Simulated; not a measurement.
# AlGaAs2: other elements on the same sites, part 2 of 3

The structure type of AlGaAs2 is kept and its elements are changed: Al → B, Ga → In. Wanted are volume, gap and formation energy of each.

DFT PBE, scalar-relativistic, plane waves, PAW.

## 4. A loose first relaxation (InBAs2)

File input.yaml:

```yaml
crystal:
  lattice:
    - [1.9809651796, 1.1437107797, 6.4683971648]
    - [-1.9809651796, 1.1437107797, 6.4683971648]
    - [0.0, -2.2874215594, 6.4683971647]
  atoms:
    - { symbol: B, position: [0.9997345872, 0.9997345872, 0.9997345872] }
    - { symbol: In, position: [0.5001661657, 0.5001661657, 0.5001661657] }
    - { symbol: As, position: [0.124638629, 0.124638629, 0.124638629] }
    - { symbol: As, position: [0.6254616182, 0.6254616182, 0.6254616182] }
basis:
  ecutwfc: 420
kpoints:
  mp_grid: { grid: [6, 6, 6] }
hamiltonian:
  xc: pbe
scf:
  occupations: { method: gaussian, width: 0.1 }
output:
  forces: true
  stress: true
  eigenvalues: true
relax:
  adjacent_minimum: "off"
  f_tol: 0.05
  max_steps: 60
  cell: { stress_tol: 0.5 }
```

Run with:

```sh
$ dft run input.yaml --threads 1 --pin off --max-ram 2560MiB --backend cpu --events-out ev --progress --plain --runs-dir out
```

The log of the run:

```text
Warning: RAYON_NUM_THREADS=1 ignored (pool sized by the plan → 1); use --threads N
basis.fft_grid_basis auto: the FFT boxes are laid along the combinations [[1, 0, -1], [0, 1, -1], [0, 0, 1]] of the cell's own vectors, 3.962, 3.962 and 6.861 Å long. The dense box has 27×27×48 points. Along the cell's own vectors, as sized, it would have 48×48×48, 3.16 times as many. Of the 6 symmetry operations that the crystal satisfies within crystal.symmetry.tolerance (time reversal apart; of a slab, those that keep its plane) the dense box along the cell's own vectors carries 6, and the one as laid loses 4 of those. basis.fft_grid_basis: typed keeps the cell's own vectors: state it where this run's energies or levels are differenced outside the engine with another run's, or held beside a run that keeps those vectors.
Engine: dft, x86_64-unknown-linux-gnu
Pseudopotentials: kind: paw
Pseudopotential: B, paw, valence charge 3, recommended cutoff 420 eV (normal), B.paw
Pseudopotential: In, paw, valence charge 13, recommended cutoff 420 eV (normal), In.paw
Pseudopotential: As, paw, valence charge 15, recommended cutoff 420 eV (normal), As.paw
Functional definition: PBE
  parameter kappa = 0.804
  parameter beta = 0.06672455060314922
  exchange = pbe_x(kappa = kappa, mu = beta*pi^2/3)
  correlation = pbe_c(beta = beta)
Crystal: 4 atoms, lattice volume = 87.931 Å³
Basis set: ecut = 420 eV, 1731 PW (Γ), FFT grids on a1−a3, a2−a3, a3, exchange–correlation on 54×54×96 points (8 copies of the dense FFT grid, shifted against one another)
Bands: 28, of which v1, the nominal top of the filled ones, is band 23 counted from 1 (22 counted from 0)
Symmetry: 6 space group operations
Space group: R3m (ITA 160), of the structure as read, at distance tolerance 4.4e-5 Å
k-points: 32 of 216 (time reversal used)
Non-local potential: B, projectors of the file, l = 0: 2, l = 1: 2, l = 2: 1
Non-local potential: In, projectors of the file, l = 0: 2, l = 1: 2, l = 2: 2, l = 3: 2
Non-local potential: As, projectors of the file, l = 0: 2, l = 1: 2, l = 2: 3, l = 3: 1
PAW form: soft (Blöchl's): semilocal exchange-correlation on the pseudo side does not see the compensation charge
PAW one-centre angular grid: B, 110 points (default); XC on 64 Gauss nodes
PAW one-centre angular grid: In, 590 points (default); XC on 64 Gauss nodes
PAW one-centre angular grid: As, 590 points (default); XC on 64 Gauss nodes
Initial density: superposition of atomic densities (neutral atoms: chi_scale 0, normalization atom), corrected by the library's trained network
Initial wavefunctions: pseudopotential atomic-orbital guess
Functional: x = pbe(κ = 0.804, μ = 0.2195149727645171), c = pbe(β = 0.06672455060314922)
SCF iter   1: F=—  HF=-15463.835390 eV  |F-HF|=—  |Δ(HF+E_count)|=         —  Δρ=1.65e-3  dr2=3.85e-3  ethr=1.77e-3  ⟨swp⟩=5.8  Hψ=3943  notcnv=0
preconditioner: auto → Resta (q_TF=auto, 2.449 Å⁻¹)  ε∞=3.7  [insulator: Δε(μ)=0.179 eV  Ē_g=12.258 eV  σ=0.100 eV  W_gap=0.60  n_scr=28 (ndim 8)  ℏωp=20.2 eV  f_vac=0.050  D(μ)=0.17/eV (n_scr^D=0)  ε∞_Penn≈3.7]
SCF iter   2: F=—  HF=-15463.834178 eV  |F-HF|=—  |Δ(HF+E_count)|=   1.21e-3  Δρ=7.23e-4  dr2=6.35e-4  ethr=8.37e-6  ⟨swp⟩=2.1  Hψ=1724  notcnv=0
SCF iter   3: F=—  HF=-15463.834161 eV  |F-HF|=—  |Δ(HF+E_count)|=   1.75e-5  Δρ=2.59e-4  dr2=9.36e-5  ethr=1.38e-6  ⟨swp⟩=2.0  Hψ=1111  notcnv=0
SCF iter   4: F=—  HF=-15463.834186 eV  |F-HF|=—  |Δ(HF+E_count)|=   2.51e-5  Δρ=9.00e-5  dr2=1.36e-5  ethr=2.03e-7  ⟨swp⟩=2.0  Hψ=1446  notcnv=0
SCF iter   5: F=—  HF=-15463.834190 eV  |F-HF|=—  |Δ(HF+E_count)|=   4.46e-6  Δρ=4.51e-5  dr2=3.06e-6  ethr=2.96e-8  ⟨swp⟩=2.0  Hψ=1446  notcnv=0
SCF iter   6: F=—  HF=-15463.834194 eV  |F-HF|=—  |Δ(HF+E_count)|=   3.74e-6  Δρ=1.11e-5  dr2=1.70e-7  ethr=6.66e-9  ⟨swp⟩=2.2  Hψ=1201  notcnv=0
SCF iter   7: F=-15463.834194 eV  HF=-15463.834194 eV  |F-HF|=1.31e-8  |Δ(HF+E_count)|=   2.20e-7  Δρ=3.72e-6  dr2=1.51e-8  ethr=2.17e-10  ⟨swp⟩=7.2  Hψ=3793  notcnv=0
SCF 1 converged in 7 iterations: F = -15463.834194 eV  dr2 = 1.51e-8
relax step   1: F+E_penalty+E_count = -15463.83419435 eV  Δ(F+E_penalty+E_count) = +0.000e0 eV  max|allowed force component| = 3.724e0 eV/Å  Δτ_max = 0.0000 Å  P = +3.238 GPa  Ω = 87.931 Å³  (7 SCF iters, dr2 threshold 1.00e-7 eV, accepted)
Crystal: 4 atoms, lattice volume = 88.126 Å³
Basis set: ecut = 420 eV, 1743 PW (Γ), FFT grids on a1−a3, a2−a3, a3, exchange–correlation on 54×54×96 points (8 copies of the dense FFT grid, shifted against one another)
Initial density: handed on by an earlier stage of this run
Initial wavefunctions: those handed on with the density
iter 1 solved again at ethr=1.71e-4 eV; its pass at ethr=3.10e-3 eV (dr2=7.87e-2 eV) is discarded
SCF iter   1: F=—  HF=-15464.790717 eV  |F-HF|=—  |Δ(HF+E_count)|=         —  Δρ=9.81e-3  dr2=7.93e-2  ethr=1.71e-4  ⟨swp⟩=1.0  Hψ=4694  notcnv=0
preconditioner: auto → Resta (q_TF=auto, 2.448 Å⁻¹)  ε∞=3.7  [insulator: Δε(μ)=0.116 eV  Ē_g=12.195 eV  σ=0.100 eV  W_gap=0.57  n_scr=28 (ndim 8)  ℏωp=20.2 eV  f_vac=0.049  D(μ)=0.24/eV (n_scr^D=0)  ε∞_Penn≈3.7]
SCF iter   2: F=—  HF=-15464.776644 eV  |F-HF|=—  |Δ(HF+E_count)|=   1.41e-2  Δρ=4.88e-3  dr2=1.73e-2  ethr=1.71e-4  ⟨swp⟩=2.0  Hψ=1206  notcnv=0
SCF iter   3: F=—  HF=-15464.774987 eV  |F-HF|=—  |Δ(HF+E_count)|=   1.66e-3  Δρ=1.46e-3  dr2=1.97e-3  ethr=3.75e-5  ⟨swp⟩=2.3  Hψ=1630  notcnv=0
SCF iter   4: F=—  HF=-15464.775013 eV  |F-HF|=—  |Δ(HF+E_count)|=   2.55e-5  Δρ=3.55e-4  dr2=1.65e-4  ethr=4.28e-6  ⟨swp⟩=2.0  Hψ=1621  notcnv=0
SCF iter   5: F=—  HF=-15464.775053 eV  |F-HF|=—  |Δ(HF+E_count)|=   4.08e-5  Δρ=1.54e-4  dr2=3.27e-5  ethr=3.59e-7  ⟨swp⟩=2.0  Hψ=1615  notcnv=0
SCF iter   6: F=—  HF=-15464.775079 eV  |F-HF|=—  |Δ(HF+E_count)|=   2.55e-5  Δρ=4.44e-5  dr2=2.27e-6  ethr=7.10e-8  ⟨swp⟩=2.0  Hψ=1632  notcnv=0
SCF iter   7: F=-15464.775083 eV  HF=-15464.775083 eV  |F-HF|=1.24e-7  |Δ(HF+E_count)|=   3.84e-6  Δρ=1.47e-5  dr2=2.21e-7  ethr=8.70e-10  ⟨swp⟩=6.9  Hψ=4159  notcnv=0
SCF 2 converged in 7 iterations: F = -15464.775083 eV  dr2 = 2.21e-7
relax step   2: F+E_penalty+E_count = -15464.77508283 eV  Δ(F+E_penalty+E_count) = -9.409e-1 eV  max|allowed force component| = 1.892e0 eV/Å  Δτ_max = 0.1950 Å  P = -0.863 GPa  Ω = 88.126 Å³  energy of the carried Pulay correction = -6.372e-5 eV  (7 SCF iters, dr2 threshold 4.00e-7 eV, accepted)
Crystal: 4 atoms, lattice volume = 84.918 Å³
Basis set: ecut = 420 eV, 1683 PW (Γ), FFT grids on a1−a3, a2−a3, a3, exchange–correlation on 54×54×96 points (8 copies of the dense FFT grid, shifted against one another)
iter 1 solved again at ethr=2.81e-4 eV; its pass at ethr=3.10e-3 eV (dr2=1.29e-1 eV) is discarded
SCF iter   1: F=—  HF=-15464.989255 eV  |F-HF|=—  |Δ(HF+E_count)|=         —  Δρ=1.17e-2  dr2=1.30e-1  ethr=2.81e-4  ⟨swp⟩=1.0  Hψ=4851  notcnv=0
preconditioner: auto → LDOS  [insulator: Δε(μ)=0.183 eV  Ē_g=12.201 eV  σ=0.100 eV  W_gap=0.66  n_scr=22 (ndim 8)  ℏωp=20.5 eV  f_vac=0.032  D(μ)=0.62/eV (n_scr^D=2)  ε∞_Penn≈3.8  β→1.0]
SCF iter   2: F=—  HF=-15464.995753 eV  |F-HF|=—  |Δ(HF+E_count)|=   6.50e-3  Δρ=8.73e-3  dr2=1.39e-1  ethr=2.81e-4  ⟨swp⟩=3.0  Hψ=1412  notcnv=0
SCF iter   3: F=—  HF=-15464.959692 eV  |F-HF|=—  |Δ(HF+E_count)|=   3.61e-2  Δρ=1.49e-3  dr2=4.47e-3  ethr=2.81e-4  ⟨swp⟩=2.2  Hψ=1300  notcnv=0  defer=2
SCF iter   4: F=—  HF=-15464.958876 eV  |F-HF|=—  |Δ(HF+E_count)|=   8.16e-4  Δρ=4.52e-4  dr2=4.56e-4  ethr=9.71e-6  ⟨swp⟩=2.1  Hψ=1764  notcnv=0  defer=2
SCF iter   5: F=—  HF=-15464.958779 eV  |F-HF|=—  |Δ(HF+E_count)|=   9.73e-5  Δρ=1.12e-4  dr2=6.82e-6  ethr=9.91e-7  ⟨swp⟩=2.3  Hψ=1283  notcnv=0  defer=2
SCF iter   6: F=—  HF=-15464.958790 eV  |F-HF|=—  |Δ(HF+E_count)|=   1.12e-5  Δρ=3.15e-5  dr2=8.78e-7  ethr=1.48e-8  ⟨swp⟩=2.0  Hψ=1619  notcnv=0  defer=2
SCF iter   7: F=-15464.958791 eV  HF=-15464.958791 eV  |F-HF|=5.27e-8  |Δ(HF+E_count)|=   2.54e-7  Δρ=7.96e-6  dr2=3.43e-8  ethr=8.70e-10  ⟨swp⟩=6.8  Hψ=4071  notcnv=0
SCF 3 converged in 7 iterations: F = -15464.958791 eV  dr2 = 3.43e-8
relax step   3: F+E_penalty+E_count = -15464.95879067 eV  Δ(F+E_penalty+E_count) = -1.837e-1 eV  max|allowed force component| = 9.929e-1 eV/Å  Δτ_max = 0.1989 Å  P = +0.381 GPa  Ω = 84.918 Å³  energy of the carried Pulay correction = +1.002e-3 eV  (7 SCF iters, dr2 threshold 4.00e-7 eV, accepted)
Crystal: 4 atoms, lattice volume = 85.404 Å³
Basis set: ecut = 420 eV, 1703 PW (Γ), FFT grids on a1−a3, a2−a3, a3, exchange–correlation on 54×54×96 points (8 copies of the dense FFT grid, shifted against one another)
iter 1 solved again at ethr=3.60e-5 eV; its pass at ethr=3.10e-3 eV (dr2=1.66e-2 eV) is discarded
SCF iter   1: F=—  HF=-15464.992412 eV  |F-HF|=—  |Δ(HF+E_count)|=         —  Δρ=4.00e-3  dr2=1.71e-2  ethr=3.60e-5  ⟨swp⟩=2.0  Hψ=4458  notcnv=0
preconditioner: auto → Resta (q_TF=auto, 2.461 Å⁻¹)  ε∞=3.8  [insulator: Δε(μ)=0.134 eV  Ē_g=12.219 eV  σ=0.100 eV  W_gap=0.66  n_scr=28 (ndim 8)  ℏωp=20.5 eV  f_vac=0.034  D(μ)=0.33/eV (n_scr^D=0)  ε∞_Penn≈3.8]
SCF iter   2: F=—  HF=-15464.988837 eV  |F-HF|=—  |Δ(HF+E_count)|=   3.57e-3  Δρ=1.77e-3  dr2=1.99e-3  ethr=3.60e-5  ⟨swp⟩=2.0  Hψ=1076  notcnv=0
SCF iter   3: F=—  HF=-15464.988506 eV  |F-HF|=—  |Δ(HF+E_count)|=   3.31e-4  Δρ=5.54e-4  dr2=1.99e-4  ethr=4.32e-6  ⟨swp⟩=2.0  Hψ=1045  notcnv=0
SCF iter   4: F=—  HF=-15464.988505 eV  |F-HF|=—  |Δ(HF+E_count)|=   9.76e-7  Δρ=9.81e-5  dr2=1.20e-5  ethr=4.32e-7  ⟨swp⟩=2.0  Hψ=1617  notcnv=0
SCF iter   5: F=—  HF=-15464.988501 eV  |F-HF|=—  |Δ(HF+E_count)|=   3.88e-6  Δρ=4.74e-5  dr2=2.82e-6  ethr=2.62e-8  ⟨swp⟩=2.0  Hψ=1633  notcnv=0
SCF iter   6: F=-15464.988503 eV  HF=-15464.988502 eV  |F-HF|=2.04e-7  |Δ(HF+E_count)|=   1.71e-6  Δρ=1.30e-5  dr2=2.01e-7  ethr=8.70e-10  ⟨swp⟩=3.1  Hψ=3703  notcnv=0
SCF 4 converged in 6 iterations: F = -15464.988503 eV  dr2 = 2.01e-7
relax step   4: F+E_penalty+E_count = -15464.98850263 eV  Δ(F+E_penalty+E_count) = -2.971e-2 eV  max|allowed force component| = 2.084e-1 eV/Å  Δτ_max = 0.0569 Å  P = -0.224 GPa  Ω = 85.404 Å³  energy of the carried Pulay correction = +8.381e-4 eV  (6 SCF iters, dr2 threshold 4.00e-7 eV, accepted)
Crystal: 4 atoms, lattice volume = 85.320 Å³
Basis set: ecut = 420 eV, 1701 PW (Γ), FFT grids on a1−a3, a2−a3, a3, exchange–correlation on 54×54×96 points (8 copies of the dense FFT grid, shifted against one another)
iter 1 solved again at ethr=1.46e-6 eV; its pass at ethr=3.10e-3 eV (dr2=6.72e-4 eV) is discarded
SCF iter   1: F=—  HF=-15464.990734 eV  |F-HF|=—  |Δ(HF+E_count)|=         —  Δρ=7.15e-4  dr2=7.22e-4  ethr=1.46e-6  ⟨swp⟩=2.1  Hψ=3936  notcnv=0
preconditioner: auto → Kerker (q_TF=auto, 2.461 Å⁻¹)  [metal: Δε(μ)=0.092 eV  Ē_g=12.204 eV  σ=0.100 eV  W_gap=0.48  n_scr=28 (ndim 8)  ℏωp=20.5 eV  f_vac=0.034  D(μ)=0.41/eV (n_scr^D=0)]
SCF iter   2: F=—  HF=-15464.990631 eV  |F-HF|=—  |Δ(HF+E_count)|=   1.04e-4  Δρ=3.89e-4  dr2=2.32e-4  ethr=1.46e-6  ⟨swp⟩=1.5  Hψ=911  notcnv=0
SCF iter   3: F=—  HF=-15464.990589 eV  |F-HF|=—  |Δ(HF+E_count)|=   4.16e-5  Δρ=5.59e-5  dr2=1.22e-5  ethr=5.05e-7  ⟨swp⟩=2.0  Hψ=1070  notcnv=0
SCF iter   4: F=—  HF=-15464.990587 eV  |F-HF|=—  |Δ(HF+E_count)|=   1.92e-6  Δρ=2.64e-5  dr2=3.19e-6  ethr=2.65e-8  ⟨swp⟩=2.0  Hψ=1472  notcnv=0
SCF iter   5: F=—  HF=-15464.990586 eV  |F-HF|=—  |Δ(HF+E_count)|=   7.47e-7  Δρ=1.87e-5  dr2=1.27e-6  ethr=6.94e-9  ⟨swp⟩=2.0  Hψ=1536  notcnv=0
SCF iter   6: F=-15464.990586 eV  HF=-15464.990586 eV  |F-HF|=5.95e-8  |Δ(HF+E_count)|=   2.33e-7  Δρ=6.10e-6  dr2=9.01e-8  ethr=8.70e-10  ⟨swp⟩=2.9  Hψ=3586  notcnv=0
SCF 5 converged in 6 iterations: F = -15464.990586 eV  dr2 = 9.01e-8
relax step   5: F+E_penalty+E_count = -15464.99058611 eV  Δ(F+E_penalty+E_count) = -2.083e-3 eV  max|allowed force component| = 3.518e-2 eV/Å  Δτ_max = 0.0089 Å  P = -0.102 GPa  Ω = 85.320 Å³  energy of the carried Pulay correction = +8.665e-4 eV  (6 SCF iters, dr2 threshold 4.00e-7 eV, accepted)
Initial wavefunctions: pseudopotential atomic-orbital guess (no wavefunctions were taken with the density)
iter 1 solved again at ethr=1.31e-7 eV; its pass at ethr=3.10e-3 eV (dr2=6.04e-5 eV) is discarded
SCF iter   1: F=—  HF=-15464.989914 eV  |F-HF|=—  |Δ(HF+E_count)|=         —  Δρ=5.56e-5  dr2=4.76e-7  ethr=1.31e-7  ⟨swp⟩=2.1  Hψ=5796  notcnv=0
preconditioner: auto → Resta (q_TF=auto, 2.461 Å⁻¹)  ε∞=3.8  [insulator: Δε(μ)=0.097 eV  Ē_g=12.209 eV  σ=0.100 eV  W_gap=0.51  n_scr=28 (ndim 8)  ℏωp=20.5 eV  f_vac=0.034  D(μ)=0.40/eV (n_scr^D=0)  ε∞_Penn≈3.8]
SCF iter   2: F=—  HF=-15464.989916 eV  |F-HF|=—  |Δ(HF+E_count)|=   2.14e-6  Δρ=2.94e-5  dr2=1.57e-7  ethr=1.04e-9  ⟨swp⟩=2.0  Hψ=1633  notcnv=0
SCF iter   3: F=—  HF=-15464.989917 eV  |F-HF|=—  |Δ(HF+E_count)|=   7.78e-7  Δρ=9.83e-6  dr2=2.38e-8  ethr=3.42e-10  ⟨swp⟩=2.0  Hψ=1153  notcnv=0
SCF iter   4: F=-15464.989917 eV  HF=-15464.989917 eV  |F-HF|=9.19e-10  |Δ(HF+E_count)|=   8.50e-8  Δρ=1.27e-6  dr2=1.84e-9  ethr=8.70e-12  ⟨swp⟩=3.0  Hψ=3545  notcnv=0
SCF 6 converged in 4 iterations: F = -15464.989917 eV  dr2 = 1.84e-9
relax step   6: F+E_penalty+E_count = -15464.98991676 eV  Δ(F+E_penalty+E_count) = +6.694e-4 eV  max|allowed force component| = 3.516e-2 eV/Å  Δτ_max = 0.0000 Å  P = -0.109 GPa  Ω = 85.320 Å³  stress off target by 2.01e-1 GPa  SCF on the basis re-selected at this cell (its energy is not comparable with the rows above)  (4 SCF iters)
basis re-selected at this cell: Δ(F+E_penalty+E_count) = +6.694e-4 eV, ΔP = -0.007 GPa vs the last step (what re-selecting the basis moved, of the pressure what is left beyond the Pulay correction that the steps carried, after the strain that the cell walked since its last selection, with what the two solves' SCF thresholds leave and, on support functions, any second-order correction that the steps lacked; it is no measure of the basis error at this ecutwfc). This SCF's stress stands 2.01e-1 GPa from its target on what of the cell is left free (relax.cell.stress_tol is 5.00e-1 GPa) and its largest allowed force component is 3.52e-2 eV/Å (relax.f_tol is 5.00e-2 eV/Å): within both
SCF converged after 4 iterations
Free energy (F): -15464.989917 eV
Harris-Foulkes:  -15464.989917 eV  (|F-HF|=9.19e-10)
Internal energy: -15464.987904 eV  (E = F + TS)
E sigma→0 (E₀):  -15464.988910 eV
Entropy (-TS):   -0.002013 eV (-0.503 meV/atom)
Fermi energy:    9.097480 eV
--- Per-component energies (eV) ---
  E_band       = -543.108547
  E_kinetic    = 492.195370
  E_local      = -5081.896113  (includes V_loc(G=0)·N_el)
  E_nonlocal   = -961.334874
  E_hartree    = 2572.621774
  E_xc         = -403.796063
  E_vxc        = -293.382556  (∫ρ·V_xc dr)
  E_paw        = -7904.958983  (= ΣΔE_a)
  E_vpaw       = 156.064430  (= ΣTr[D̂ρ^β])
  E_aug_tail   = 0.000042  (compensation charges beyond the density's cutoff)
  E_ewald      = -4177.819058
  E_smearing   = -0.002013  (= −TS)
  E_closure    = 0.000000  (closes the sum)
  Σ components = -15464.989917   (vs F -15464.989917, Δ=0.00e0)
--- Forces (eV/Å), atoms counted from 1 ---
  atom   1  B      0.00000000    -0.00000000     0.03515672
  atom   2  In    -0.00000000    -0.00000000     0.00107470
  atom   3  As     0.00000000     0.00000000    -0.02205003
  atom   4  As     0.00000000     0.00000000    -0.01418601
  max |Σ_I F_I| component: 4.63e-6 eV/Å
--- Stress (GPa, compression-positive) ---
       -0.062247       0.000000       0.000000
        0.000000      -0.062247       0.000000
        0.000000       0.000000      -0.201473
  P = ⅓ Tr σ = -0.1087 GPa (-1.087 kbar)
--- Band table (eV; the first three rows and the last of 32) ---
  k-point 0: bands = ["-27.2682", "-27.2615", "-27.2615", "-27.2564", "-27.2564", "-26.3852", "-26.3695", "-26.3695", "-26.3465", "-26.3465", "-5.8745", "-5.8317", "-5.8317", "-5.6925", "-5.6925", "-4.4762", "-2.4366", "1.4209", "6.7973", "6.7973", "7.7546", "8.6783", "9.3219", "9.3219", "9.9260", "11.5968", "11.5968", "12.4994"]
  k-point 1: bands = ["-27.2679", "-27.2617", "-27.2615", "-27.2564", "-27.2559", "-26.3850", "-26.3696", "-26.3695", "-26.3465", "-26.3460", "-5.9100", "-5.8331", "-5.8106", "-5.7116", "-5.6906", "-4.1585", "-2.2249", "1.6254", "5.0740", "6.3998", "6.9586", "7.7420", "8.7280", "9.8946", "10.6779", "11.7304", "12.4408", "12.9232"]
  k-point 2: bands = ["-27.2674", "-27.2620", "-27.2615", "-27.2564", "-27.2549", "-26.3845", "-26.3699", "-26.3695", "-26.3465", "-26.3450", "-6.0106", "-5.7967", "-5.7803", "-5.7331", "-5.6738", "-3.3330", "-1.8419", "1.8341", "3.8152", "4.7193", "5.8062", "6.4097", "7.8860", "9.9670", "11.3503", "12.2245", "13.4903", "13.8912"]
  k-point 31: bands = ["-27.2682", "-27.2615", "-27.2615", "-27.2564", "-27.2564", "-26.3852", "-26.3695", "-26.3695", "-26.3465", "-26.3465", "-5.8762", "-5.8318", "-5.8318", "-5.6925", "-5.6925", "-4.1328", "-3.1965", "3.3901", "4.6039", "6.8867", "6.8867", "8.7822", "8.9536", "8.9536", "11.9976", "12.0033", "12.0033", "12.2871"]
--- Relaxed structure (5 steps of the walk, 5 accepted, 1 SCFs on fresh bases) ---
  F+E_penalty+E_count = -15464.98991676 eV   max|allowed force component| = 3.516e-2 eV/Å   (the final SCF, on the basis selected at the relaxed cell)
  cell:  # Å, volume = 85.3196 Å³
    - [1.9345383479288083, 1.1169062358384476, 6.581174140818841]
    - [-1.9345383479288083, 1.1169062358384476, 6.581174140818841]
    - [-2.5094278966855817e-33, -2.2338124719646064, 6.581174140770013]
  atoms:
    - { symbol: B, position: [1.0022010456859898, 1.0022010456859898, 1.00220104568599] }
    - { symbol: In, position: [0.5033252063677991, 0.5033252063677991, 0.5033252063677991] }
    - { symbol: As, position: [0.10681356574694273, 0.10681356574694273, 0.10681356574694277] }
    - { symbol: As, position: [0.6376611822992687, 0.6376611822992687, 0.6376611822992689] }
```

It took 66 s on 1 thread of AMD EPYC 7R43 (Zen 3), shared host; peak memory 0.42 GiB.

Step by step:

```csv
step,energy from step 1 (eV/cell),largest force component (eV/Å),pressure (GPa),volume (Å³)
1,0.0000,3.7240,3.24,87.93
2,-0.9409,1.8920,-0.86,88.13
3,-1.1246,0.9929,0.38,84.92
4,-1.1543,0.2084,-0.22,85.40
5,-1.1564,0.0352,-0.10,85.32
6,-1.1557,0.0352,-0.11,85.32
```

Step 1 is the start. Step 6 repeats the geometry before it on a plane-wave basis chosen anew for that cell, so its energy need not be comparable with the rows above.

Lengths and angles in the start's conventional setting:

|  | before | after | change |
| --- | --- | --- | --- |
| a (Å) | 3.962 | 3.869 | -2.3 % |
| b (Å) | 3.962 | 3.869 | -2.3 % |
| c (Å) | 19.405 | 19.744 | +1.7 % |
| volume (Å³/atom) | 21.98 | 21.33 | -3.0 % |
| shortest distance (Å) | 2.421 | 2.065 | -14.7 % |
| space group (0.01 Å) | R3m | R3m | same |

Forces and stress were held to the start's 6 operations: a distortion of lower symmetry was not tested.

[end of part 2 of 3]
